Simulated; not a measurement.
**BaTiO3: a test of stability by relaxation and further scans**

The task, for BaTiO3: break the symmetry and see whether a relaxation comes back.

Program: an electronic-structure code. Level of theory: DFT PBE, scalar-relativistic, plane waves, PAW. These are calculated values, not measurements.

1 further run of the same task is left out (set aside as unsound or not needed). Runs told in other sessions of the task aren't counted.

### Step 1. The structure to begin with

The structure is trigonal, space group R3m (No. 160). Conventional cell: a = 5.726 Å, b = 5.726 Å, c = 7.069 Å, α = 90.00°, β = 90.00°, γ = 120.00°. Ba (site symmetry 3m) is surrounded by 12 O at 2.78 to 2.98 Å. Ti (site symmetry 3m) has 6 O at 1.87 to 2.21 Å in its first shell of neighbours. 

Structure file:

```
Ba Ti O
1.0
     2.86307    1.65299    2.35630
    -2.86307    1.65299    2.35630
     0.00000   -3.30599    2.35630
Ba Ti O
1 1 3
Direct
  0.00495 0.00495 0.00495
  0.51919 0.51919 0.51919
  0.48839 0.48839 0.97777
  0.48839 0.97777 0.48839
  0.97777 0.48839 0.48839
```

This cell was relaxed beforehand with the same method: volume 13.38 Å³/atom, gap on the mesh 2.63 eV.

### Step 2. Zero of the scan

Input file input.yaml:

```yaml
crystal:
  lattice:
    - [2.863070668, 1.6529946209, 2.356300366]
    - [-2.863070668, 1.6529946209, 2.356300366]
    - [0.0, -3.3059892418, 2.356300366]
  atoms:
    - { symbol: Ba, position: [0.0049545184, 0.0049545184, 0.0049545184] }
    - { symbol: Ti, position: [0.5191875185, 0.5191875185, 0.5191875185] }
    - { symbol: O, position: [0.4883938476, 0.4883938476, 0.977770268] }
    - { symbol: O, position: [0.4883938476, 0.977770268, 0.4883938476] }
    - { symbol: O, position: [0.977770268, 0.4883938476, 0.4883938476] }
basis:
  ecutwfc: 420
kpoints:
  mp_grid: { grid: [6, 6, 6] }
hamiltonian:
  xc: pbe
scf:
  occupations: { method: gaussian, width: 0.05 }
output:
  forces: true
  stress: true
  eigenvalues: true
  write_density: true
  write_potential: true
  elf: true
  volumetric_format: npy
```

Run with:

```console
$ dft run input.yaml --threads 1 --pin off --max-ram 2560MiB --backend cpu --events-out ev --progress --plain --runs-dir out
```

Standard output, shortened:

```text
Warning: RAYON_NUM_THREADS=1 ignored (pool sized by the plan → 1); use --threads N
[...]
Pseudopotentials: kind: paw
Pseudopotential: Ba, paw, valence charge 10, recommended cutoff 420 eV (normal), Ba.paw
Pseudopotential: Ti, paw, valence charge 12, recommended cutoff 420 eV (normal), Ti.paw
Pseudopotential: O, paw, valence charge 6, recommended cutoff 420 eV (normal), O.paw
Functional definition: PBE
[...]
Crystal: 5 atoms, lattice volume = 66.909 Å³
Basis set: ecut = 420 eV, 1333 PW (Γ), exchange–correlation on 60×60×60 points (8 copies of the dense FFT grid, shifted against one another)
Bands: 25, of which v1, the nominal top of the filled ones, is band 20 counted from 1 (19 counted from 0)
Symmetry: 6 space group operations
[...]
SCF converged after 6 iterations
Free energy (F): -10159.632448 eV
[...]
E sigma→0 (E₀):  -10159.632448 eV
Fermi energy:    10.950677 eV
[...]
--- Forces (eV/Å), atoms counted from 1 ---
  atom   1  Ba     0.00000000     0.00000000     0.00031585
  atom   2  Ti     0.00000000    -0.00000000     0.00150740
  atom   3  O      0.00000000     0.00084290    -0.00061718
  atom   4  O      0.00072997    -0.00042145    -0.00061718
  atom   5  O     -0.00072997    -0.00042145    -0.00061718
[...]
--- Stress (GPa, compression-positive) ---
        0.013441      -0.000000      -0.000000
       -0.000000       0.013441       0.000000
       -0.000000      -0.000000       0.014110
  P = ⅓ Tr σ = 0.0137 GPa (0.137 kbar)
--- Band table (eV; the first three rows and the last of 32) ---
[... band rows left out ...]
[...]
```

Run time: 8.2 s. Hardware: 1 thread of Arm Neoverse V1, shared host; peak memory 0.33 GiB.

The maps below are laid out on this run's own conventional cell (a, b, c = 5.726, 5.726, 7.069 Å).

Density in a lattice plane of the grid's cell (edges 5.73 and 7.07 Å, at 0.000 of the third edge), which holds Ba and Ti and O.

Ten even steps from '0' (0.04 e/Å³) to '9' (9.89 e/Å³):
```
01100000146410000011
11000000012100000001
00000000000000000000
00000000000000000000
00000000000000000000
00000000000000000000
00000000000000000000
42100000000000000012
97300000000000000037
98300000000000000038
54100000000000000014
00000000000000000000
00000000000000000000
00000000000000000000
00000000000000000000
00000000000000000000
00000000000000000000
11100000000000000011
01100000023200000011
00110000257520000110
```
Columns run along the first of these edges and rows up along the second, over one cell in 20 and 20 even steps from the bottom left corner. Atoms in the plane (fractional): Ba at (0.00, 0.00), Ti at (0.00, 0.52), O at (0.50, 0.98).

ELF in the same plane.

Ten even steps from ' ' (0.01) to '@' (0.87):
```
::++@@@@**..::##@@%%++%%@@##::..**@@@@++
@@@@@@%%--  ..++%%@@@@@@%%++..  --%%@@@@
%%%%**--      ..==**##**==..      --**%%
....    ....      ......      ....    ..
    ..--++++==..          ..==++++--..  
    ::++##%%##==..      ..==##%%##++::  
......++%%%%%%++..      ..++%%%%%%++....
##**--::**####==..      ..==####**::--**
::==**::::====::          ::====::::**==
  --##--                          --##--
**##++..  ....              ....  ..++##
--::....==++++::          ::++++==....::
    ..==##%%##==..      ..==##%%##==..  
    ::++##%%%%++::      ::++%%%%##++::  
      --**##**==..      ..==**##**--    
::..    ..--::..          ..::--..    ..
@@%%**--        ..::--::..        --**%%
%%@@@@%%--    ::**%%%%%%**::    --%%@@@@
  --@@@@##....**@@@@%%@@@@**....##@@@@--
    ##@@##..::##@@**--**@@##::..##@@##  
```
Columns run along the first of these edges and rows up along the second, over one cell in 20 and 20 even steps from the bottom left corner. Atoms in the plane (fractional): Ba at (0.00, 0.00), Ti at (0.00, 0.52), O at (0.50, 0.98).

Both are smooth fields of the valence electrons: close to the nuclei they are not physical.

Outside the cores ELF peaks at 0.84 in the shell around O, 0.6 Å from O; 0.82 beside O, off the lines to its neighbours, 0.7 Å from O.

The reference gives a free energy of -10159.6324 eV, pressure 0.01 GPa, largest force 0.002 eV/Å and gap on the mesh 2.63 eV.

### Step 3. The disturbance

All atoms moved at random, sigma 0.1 Å a component. Displacements in the unstrained cell, with the mean shift removed:

```
atom  ux (Å)  uy (Å)  uz (Å)
 Ba1   0.002  -0.001   0.064
 Ti2   0.069  -0.095   0.002
  O3  -0.115   0.106  -0.055
  O4   0.097   0.029   0.048
  O5  -0.054  -0.038  -0.059
```

### Step 4. Single point of the disturbed structure

Input file input.yaml:

```yaml
crystal:
  lattice:
    - [2.863070668, 1.6529946209, 2.356300366]
    - [-2.863070668, 1.6529946209, 2.356300366]
    - [0.0, -3.3059892418, 2.356300366]
  atoms:
    - { symbol: Ba, position: [0.0143066517, 0.0135566914, 0.0143358937] }
    - { symbol: Ti, position: [0.5219586936, 0.4976968161, 0.5386337156] }
    - { symbol: O, position: [0.4711801427, 0.5113238315, 0.9486948376] }
    - { symbol: O, position: [0.5151145214, 0.9704639718, 0.489216236] }
    - { symbol: O, position: [0.9561399907, 0.4856586893, 0.4878193172] }
basis:
  ecutwfc: 420
kpoints:
  mp_grid: { grid: [6, 6, 6] }
hamiltonian:
  xc: pbe
scf:
  occupations: { method: gaussian, width: 0.05 }
output:
  forces: true
  stress: true
  eigenvalues: true
```

Run with:

```console
$ dft run input.yaml --threads 1 --pin off --max-ram 2560MiB --backend cpu --events-out ev --progress --plain --runs-dir out
```

Standard output, shortened:

```text
Warning: RAYON_NUM_THREADS=1 ignored (pool sized by the plan → 1); use --threads N
[...]
[... 5 set-up lines as earlier in the session ...]
[...]
Crystal: 5 atoms, lattice volume = 66.909 Å³
[...]
  atom   2  Ti    -0.77076257     2.48428121    -2.11075224
  atom   3  O      0.23903444    -3.36079067     1.68964889
  atom   4  O     -1.27243661     0.30555496    -0.09224791
  atom   5  O      1.63791140     0.87890407     0.89455817
[...]
--- Stress (GPa, compression-positive) ---
        6.081787       2.346138       2.365290
        2.346138      14.038256      -5.351702
        2.365289      -5.351702       7.243781
  P = ⅓ Tr σ = 9.1213 GPa (91.213 kbar)
--- Band table (eV; the first three rows and the last of 112) ---
[... band rows left out ...]
[...]
```

It took 18 s on 1 thread of Arm Neoverse V1, shared host; peak memory 0.41 GiB.

### Step 5. Variant: xc rpbe, occupations.method tetrahedron, ecutwfc left out, width left out

input.yaml: that of step 4 with these lines changed.

```diff
@@ -11,4 +11,2 @@
     - { symbol: O, position: [0.9561399907, 0.4856586893, 0.4878193172] }
-basis:
-  ecutwfc: 420
 kpoints:
@@ -16,8 +14,8 @@
 hamiltonian:
-  xc: pbe
+  xc: rpbe
 scf:
-  occupations: { method: gaussian, width: 0.05 }
+  occupations: { method: tetrahedron }
 output:
   forces: true
+  eigenvalues: true
   stress: true
-  eigenvalues: true
```

Run with:

```console
$ dft run input.yaml --threads 1 --pin off --max-ram 2560MiB --backend cpu --events-out ev --progress --plain --runs-dir out
```

Standard output, shortened:

```text
Warning: output.forces, output.stress, relax.cell or npt_langevin: where a Kohn–Sham band that disperses or a degenerate level is filled in part under the method tetrahedron, the forces or the stress that this run publishes need not agree with its energy (scf.occupations.method in the [...]
Warning: RAYON_NUM_THREADS=1 ignored (pool sized by the plan → 1); use --threads N
[...]
[... 3 set-up lines as earlier in the session ...]
[...]
E sigma→0 (E₀):  -10178.121571 eV
Fermi energy:    9.998138 eV
[...]
--- Forces (eV/Å), atoms counted from 1 ---
  atom   1  Ba     0.16120196    -0.30359812    -0.39745298
  atom   2  Ti    -0.78308997     2.51106645    -2.19002305
  atom   3  O      0.23479334    -3.45343898     1.74748455
  atom   4  O     -1.30274294     0.32541368    -0.08961480
  atom   5  O      1.68978120     0.92061962     0.92950289
[...]
--- Stress (GPa, compression-positive) ---
       10.260984       2.381325       2.329135
        2.381328      18.264824      -5.344897
        2.329133      -5.344894      11.366144
  P = ⅓ Tr σ = 13.2973 GPa (132.973 kbar)
--- Band table (eV; the first three rows and the last of 112) ---
[... band rows left out ...]
[...]
```

Wall time 21 s (1 thread of Arm Neoverse V1, shared host); peak memory 0.41 GiB.

```
    run     ending   energy change  pressure (GPa)  gap (eV)  force (eV/Å)  cycles  time
 step 4  converged               -             9.1      2.72          3.77       6  18 s
variant  converged  not comparable            13.3      2.76          3.88       7  21 s
```

Total energies don't compare across a change of functional; the pressure goes from 9.1 to 13.3 GPa, the gap on the mesh goes from 2.72 to 2.76 eV and the largest force goes from 3.77 to 3.88 eV/Å. The smearing changed too.

(Continued in part 2 of 3.)
